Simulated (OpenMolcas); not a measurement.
# Tc⁴⁺ among point charges: CASSCF and CASPT2 levels and susceptibility

Aim: the splitting of the states of Tc⁴⁺ in the field of 4 point charges, its lowest levels with spin-orbit coupling and its magnetic susceptibility.

Program: OpenMolcas 26.06. Level of theory: state-averaged CASSCF and CASPT2, spin-orbit coupling by RASSI with atomic mean-field integrals. These are calculated values, not measurements, unless marked.

## (1) The atom as given

- Species: Tc⁴⁺ (technetium, Z = 43, 39 electrons)
- Basis: ANO-RCC-VDZP [6s5p3d1f], 43 functions
- Scalar Hamiltonian: DKH2, point nucleus
- Inactive shells: 1s 2s 2p 3s 3p 3d 4s 4p
- Active space: 3 electrons in 5 orbitals (4d)
- Some configurations of this space: 4d3
- Orbitals: optimised for each spin and parity, averaged over all roots

Outer shells as boxes (Hund's rule):

4d3
```
4d [↑ ][↑ ][↑ ][  ][  ]
```

The ion sits among 4 point charges of -1.25 e arranged as a tetrahedron (Td), 2.16 Å from the ion.

The work runs as a chain of OpenMolcas steps in one folder; each step below is one input file. Labels, J, g values, rates, χT and fits are worked out afterwards by a script from the matrices that RASSI stores.

## (2) Basis and integrals

The input, a.inp:

```
&GATEWAY
Coord
1

Tc 0.0 0.0 0.0
Basis=ANO-RCC-VDZP
Group=NoSym
NoMove
AngMom=0.0 0.0 0.0
AMFI
XField
4 Angstrom 0
1.247077 1.247077 1.247077 -1.250000
1.247077 -1.247077 -1.247077 -1.250000
-1.247077 1.247077 -1.247077 -1.250000
-1.247077 -1.247077 1.247077 -1.250000
&SEWARD
```

The log of the run:

```text
Basis set label: TC.ANO-RCC...6S5P3D1F.

      Electronic valence basis set:
      ------------------
      Associated Effective Charge  43.000000 au
      Associated Actual Charge     43.000000 au
      Nuclear Model: Point charge

      Shell  nPrim  nBasis  Cartesian Spherical Contaminant
         s      21       6        X
         p      18       5        X
         d      13       3                 X
         f       6       1                 X
                  Relativistic Douglas-Kroll-Hess integrals:
                    - DKH order of Hamiltonian: 2
                    - DKH order of Properties : 0
                  Atomic mean-field integrals
```

## (3) CASSCF: quartets, 10 roots

The input, a.inp:

```
&RASSCF
FileOrb=start.orb
Symmetry=1
Spin=4
nActEl=3 0 0
Inactive=18
Ras2=5
CIRoot=10 10 1
SDav=10
CIMx=300
Iter=120 100
PrWF=0.3
OrbListing=Nothing
MaxOrb=0
>>> COPY $Project.JobIph JOB001
```

start.orb holds the contracted functions of the basis, ordered by shell, or the orbitals of the step before.

The log of the run (excerpt; [...] marks lines left out):

```text
[...]
      Number of active orbitals                  5
[...]
      Spin quantum number                      1.5
[...]
      Active orbitals                            5
[...]
      Number of CSFs                            10
      Number of root(s) required                10
[...]
      Convergence after  7 iterations
[...]
      Natural orbitals and occupation numbers for root  1
      sym 1:   0.947848   0.052152   1.000000   0.052152   0.947848
      Natural orbitals and occupation numbers for root  2
      sym 1:   0.148003   0.148003   0.851997   0.851997   1.000000
      Natural orbitals and occupation numbers for root  3
      sym 1:   0.058595   0.941405   0.941405   0.058595   1.000000
::    RASSCF root number  1 Total energy:  -4284.06511421
::    RASSCF root number  2 Total energy:  -4284.06511421
::    RASSCF root number  3 Total energy:  -4284.06511421
[...]
::    RASSCF root number  7 Total energy:  -4284.05151126
::    RASSCF root number  8 Total energy:  -4283.99833306
::    RASSCF root number  9 Total energy:  -4283.99833306
::    RASSCF root number 10 Total energy:  -4283.99833306
```

## (4) Reference wave functions, doublets, 40 roots

The input, a.inp:

```
&RASSCF
FileOrb=start.orb
Symmetry=1
Spin=2
nActEl=3 0 0
Inactive=18
Ras2=5
CIRoot=40 40 1
SDav=40
CIMx=300
Iter=120 100
PrWF=0.3
OrbListing=Nothing
MaxOrb=0
>>> COPY $Project.JobIph JOB002
```

The log of the run (excerpt; [...] marks lines left out):

```text
[...]
      Number of active orbitals                  5
[...]
      Spin quantum number                      0.5
[...]
      Active orbitals                            5
[...]
      Number of CSFs                            40
      Number of root(s) required                40
[...]
      Convergence after  7 iterations
[...]
      Natural orbitals and occupation numbers for root  1
      sym 1:   0.228607   0.298775   1.419640   0.222910   0.830069
      Natural orbitals and occupation numbers for root  2
      sym 1:   0.201420   0.271587   0.830069   0.277284   1.419640
      Natural orbitals and occupation numbers for root  3
      sym 1:   0.464874   0.545092   0.872241   0.428296   0.689497
::    RASSCF root number  1 Total energy:  -4283.99781404
::    RASSCF root number  2 Total energy:  -4283.99781404
::    RASSCF root number  3 Total energy:  -4283.99569495
[...]
::    RASSCF root number 27 Total energy:  -4283.96247042
::    RASSCF root number 28 Total energy:  -4283.96247042
::    RASSCF root number 29 Total energy:  -4283.91185783
::    RASSCF root number 30 Total energy:  -4283.91185783
```

## (5) State interaction with spin-orbit coupling

The input, a.inp:

```
&RASSI
NrOfJobIphs=2 10 40
1 2 3 4 5 6 7 8 9 10
1 2 3 4 5 6 7 8 9 10 11 12 13 14 15 16 17 18 19 20 21 22 23 24 25 26 27
28 29 30 31 32 33 34 35 36 37 38 39 40
IphNames
JOB001
JOB002
EJob
SpinOrbit
DIPRint=1.0
SOCoupling=1000.0
Subsets=2
Property=9
'ANGMOM' 1 'ANGMOM' 2 'ANGMOM' 3 'MLTPL  1' 1 'MLTPL  1' 2 'MLTPL  1' 3
'AMFI' 1 'AMFI' 2 'AMFI' 3
SOProperty=3
'ANGMOM' 1 'ANGMOM' 2 'ANGMOM' 3
```

The log of the run (excerpt; [...] marks lines left out):

```text
SPIN-FREE ENERGIES:
  (Shifted by EMIN (a.u.) =      -4284.0651142087)
 SF State       Relative EMIN(au)   Rel lowest level(eV)    D:o, cm**(-1)      L_eff
     1             0.0000000000        0.0000000000              0.0000         3.0
     2             0.0000000000        0.0000000000              0.0000         3.0
     3             0.0000000000        0.0000000000              0.0000         3.0
     4             0.0061228179        0.1666103626           1343.8032         3.0
     5             0.0061228179        0.1666103626           1343.8032         3.0
     6             0.0061228179        0.1666103626           1343.8032         3.0
     7             0.0136029478        0.3701550658           2985.5019         3.0
     8             0.0667811468        1.8172075804          14656.7676         1.0
     9             0.0667811468        1.8172075804          14656.7676         1.0
    10             0.0667811468        1.8172075804          14656.7676         1.0
[...]
Eigenvalues of complex Hamiltonian:
   -----------------------------------
  (Shifted by EMIN (a.u.) =      -4284.0651142087)
 SO State       Relative EMIN(au)   Rel lowest level(eV)    D:o, cm**(-1)     J-value
     1            -0.0082956035        0.0000000000              0.0000         1.2
     2            -0.0082956035        0.0000000000              0.0000         1.3
     3            -0.0082956035        0.0000000000              0.0000         1.5
     4            -0.0082956035        0.0000000000              0.0000         1.6
     5            -0.0050321335        0.0888035427            716.2489         2.1
     6            -0.0050321335        0.0888035427            716.2489         2.1
     7            -0.0016547311        0.1807073429           1457.5030         2.2
     8            -0.0016547311        0.1807073429           1457.5030         2.3
     9            -0.0016547311        0.1807073429           1457.5030         2.2
    10            -0.0016547311        0.1807073429           1457.5030         2.2
    11             0.0035134398        0.3213404395           2591.7854         3.0
[...]
```

These steps took 11 s in all on 1 thread, shared host.

States without spin-orbit coupling:

```
state  degeneracy  E (cm-1)  free-ion L (%)
  4T1           3         0         F (100)
  4T2           3      1344         F (100)
  4A2           1      2986         F (100)
  4T1           3     14657         P (100)
   2E           2     14771          G (84)
  2T2           3     15236          G (98)
  2T1           3     15493          G (93)
  2A1           1     16035         G (100)
  2T1           3     19487          P (65)
  2T1           3     19997          H (95)
  2T2           3     20139          H (88)
   2E           2     20428          H (89)
  2T1           3     21416          H (63)
   2E           2     22278          D (94)
  2T2           3     22528          D (88)
  2T1           3     33636          F (99)
  2T2           3     33731         F (100)
  2A2           1     34036         F (100)
  2T2           3     52788         D (100)
   2E           2     53028         D (100)
```

With spin-orbit coupling:

| E (cm-1) | Degeneracy | Label | 2S+1 | g |
| --- | --- | --- | --- | --- |
| 0.0 | 4 | Γ8 | 4 |  |
| 716.2 | 2 | Γ7 | 4 | 1.94 1.94 1.94 |
| 1458 | 4 | Γ8 | 4 |  |
| 2592 | 2 | Γ6 | 4 | 0.17 0.17 0.17 |
| 2758 | 4 | Γ8 | 4 |  |
| 2827 | 2 | Γ7 | 4 | 3.93 3.93 3.93 |
| 3753 | 2 | Γ6 | 4 | 2.15 2.15 2.15 |
| 4092 | 4 | Γ8 | 4 |  |
| 5428 | 4 | Γ8 | 4 |  |
| 15256 | 4 | Γ8 | 4 |  |
| 15258 | 2 | Γ6 | 4 | 2.57 2.57 2.57 |
| 15976 | 4 | Γ8 | 2 |  |
| 16240 | 2 | Γ7 | 2 | 2.56 2.56 2.56 |
| 16588 | 2 | Γ6 | 2 | 1.15 1.15 1.15 |
| 16883 | 4 | Γ8 | 4 |  |
| 16890 | 2 | Γ7 | 4 | 2.61 2.61 2.61 |
| 17069 | 4 | Γ8 | 2 |  |
| 17578 | 2 | Γ6 | 2 | 2.97 2.97 2.97 |
| 17750 | 4 | Γ8 | 2 |  |
| 21096 | 4 | Γ8 | 2 |  |
| 21132 | 2 | Γ6 | 2 | 1.25 1.25 1.25 |
| 21557 | 4 | Γ8 | 2 |  |
| 22207 | 4 | Γ8 | 2 |  |
| 22273 | 2 | Γ6 | 2 | 3.61 3.61 3.61 |

Principal g values are given for doublets only; a zero marks a field direction without first-order Zeeman splitting.

Powder χT (cm³ K/mol): 0.10 at 2 K, 0.10 at 5 K, 0.10 at 10 K, 0.10 at 20 K, 0.12 at 50 K, 0.15 at 100 K, 0.17 at 150 K, 0.20 at 200 K, 0.23 at 250 K, 0.26 at 300 K.

A ligand-field fit to the states below 45000 cm-1 gives 10Dq = -1667 cm-1, B = 903 cm-1 and C = 3679 cm-1 (C/B = 4.08), with a deviation of 23 cm-1.

Orbitals of the lowest block (energies include the constant potential of the surroundings):

```
shell     space  energy (hartree)  mean occupation  ⟨r²⟩ (bohr²)
   1s  inactive         -777.8817            2.000       0.00155
   2s  inactive         -114.3292            2.000        0.0262
   2p  inactive         -102.1964            6.000        0.0207
   3s  inactive          -21.5899            2.000         0.195
   3p  inactive          -17.4887            6.000         0.199
   3d  inactive          -10.8305           10.000         0.189
   4s  inactive           -3.7630            2.000          1.26
   4p  inactive           -2.4997            6.000          1.50
   4d      RAS2                              3.000          2.45
```

## (6) CASPT2: IPEA 0.25, imaginary shift 0.1 (closed shells correlated: 4s 4p)

The input, a.inp:

```
>>> COPY JOB001 $Project.JobIph
&CASPT2
Multistate=10 1 2 3 4 5 6 7 8 9 10
NoMult
Frozen=14
IPEA=0.25
Imaginary=0.1
MaxIter=60
WThr=0.0 0.3 0.05
PrWF=0.5
NoMix
>>> COPY JOB002 $Project.JobIph
&CASPT2
Multistate=40 1 2 3 4 5 6 7 8 9 10 11 12 13 14 15 16 17 18 19 20 21 22
23 24 25 26 27 28 29 30 31 32 33 34 35 36 37 38 39 40
NoMult
Frozen=14
IPEA=0.25
Imaginary=0.1
MaxIter=60
WThr=0.0 0.3 0.05
PrWF=0.5
NoMix
```

The log of the run (excerpt; [...] marks lines left out):

```text
[...]
      Active orbitals                            5
[...]
      E2 (Variational):          -0.1871606003
      Total energy:           -4284.2522748090
[...]
::    CASPT2 Root  1     Total energy:  -4284.25227481
::    CASPT2 Root  2     Total energy:  -4284.25329567
[...]
::    CASPT2 Root 27     Total energy:  -4284.16362586
::    CASPT2 Root 28     Total energy:  -4284.16371070
::    CASPT2 Root 29     Total energy:  -4284.11745931
::    CASPT2 Root 30     Total energy:  -4284.11738711
```

This run took 4.9 s in all on 1 thread, shared host.

SS-CASPT2: lowest energy less the reference's lowest, -0.1875 hartree; reference weights 0.953 to 0.962.

States without spin-orbit coupling:

```
state  degeneracy  E (cm-1)  free-ion L (%)
  4T1           3         0         F (100)
  4T2           3      1294         F (100)
  4A2           1      3268         F (100)
  4T1           3     12353         P (100)
   2E           2     13497          G (84)
  2T2           3     13566          G (98)
  2T1           3     13885          G (93)
  2A1           1     14298         G (100)
  2T1           3     17209          P (65)
  2T2           3     18644          H (88)
  2T1           3     18701          H (95)
   2E           2     19124          D (94)
   2E           2     19172          H (89)
  2T2           3     19528          D (88)
  2T1           3     19883          H (63)
  2T1           3     29692          F (99)
  2T2           3     29844         F (100)
  2A2           1     30056         F (100)
  2T2           3     46650         D (100)
   2E           2     46929         D (100)
```

With spin-orbit coupling:

```
E (cm-1)  Degeneracy  Label  2S+1               g
       0           4     Γ8     4                
     740           2     Γ7     4  1.95 1.95 1.95
    1470           4     Γ8     4                
    2600           2     Γ6     4  0.28 0.28 0.28
    2810           2     Γ7     4  3.93 3.93 3.93
    2810           4     Γ8     4                
    3740           2     Γ6     4  2.27 2.27 2.27
    4070           4     Γ8     4                
    5630           4     Γ8     4                
   13000           2     Γ6     4  2.58 2.58 2.58
   13030           4     Γ8     4                
   14540           4     Γ8     2                
   14560           2     Γ7     4  0.17 0.17 0.17
   14630           4     Γ8     4                
   14670           2     Γ7     2  0.12 0.12 0.12
   15010           2     Γ6     2  1.28 1.28 1.28
   15590           4     Γ8     2                
   15870           2     Γ6     2  3.07 3.07 3.07
   16250           4     Γ8     2                
   18670           4     Γ8     2                
   18960           2     Γ6     2  1.36 1.36 1.36
   20230           4     Γ8     2                
   20510           4     Γ8     2                
   21000           2     Γ6     2  3.48 3.48 3.48
```

Powder χT (cm³ K/mol): 0.10 at 2 K, 0.10 at 5 K, 0.10 at 10 K, 0.10 at 20 K, 0.12 at 50 K, 0.14 at 100 K, 0.17 at 150 K, 0.20 at 200 K, 0.22 at 250 K, 0.25 at 300 K.

A ligand-field fit to the states below 45000 cm-1 gives 10Dq = -1610 cm-1, B = 775 cm-1 and C = 3394 cm-1 (C/B = 4.38), with a deviation of 370 cm-1.

## (7) The methods side by side

A. CASSCF
B. SS-CASPT2, IPEA 0.25, imaginary shift 0.1 (closed shells correlated: 4s 4p)

```
method  ground state  first state of that spin (cm-1)  first gap with spin-orbit (cm-1)  χT at 300 K
     A           4T1                         4T2 1344                             716.2         0.26
     B           4T1                         4T2 1294                             737.9         0.25
```

## (8) What came out

```
                                            quantity                                                                        value
                                              method  SS-CASPT2, IPEA 0.25, imaginary shift 0.1 (closed shells correlated: 4s 4p)
                              spin-free ground state                                              4T1, 3-fold in its orbital part
first state of the same spin within the active space                                                             4T2 at 1290 cm⁻¹
                                        lowest level                                                                    4-fold Γ8
                                          next level                                                                   737.9 cm⁻¹
                                         χT at 300 K                                                               0.25 cm³ K/mol
                           effective moment at 300 K                                                                      1.43 μB
```

Cost by method:

```
                                              method  time of its own steps  time with the reference
                                           A. CASSCF                   11 s                     11 s
B. SS-CASPT2, IPEA 0.25, imaginary shift 0.1, +4s 4p                  4.9 s                     15 s
```

Times are of one thread on a shared host.

What this shows: The spin-free ground state (4T1) comes to 100 % from free-ion F terms and keeps the highest spin of the shell. χT at 300 K is 0.25, against 1.88 cm³ K/mol for the spin alone, so spin-orbit coupling lowers it. A ligand-field fit to the states below 45000 cm-1 gives 10Dq = -1610 cm-1, B = 775 cm-1 and C = 3394 cm-1 (C/B = 4.38), with a deviation of 370 cm-1. CASPT2 does not keep the components of a term degenerate, and the means are used. The field of point charges can differ much from that of real complexes. This is an electrostatic model: the charges have no orbitals.
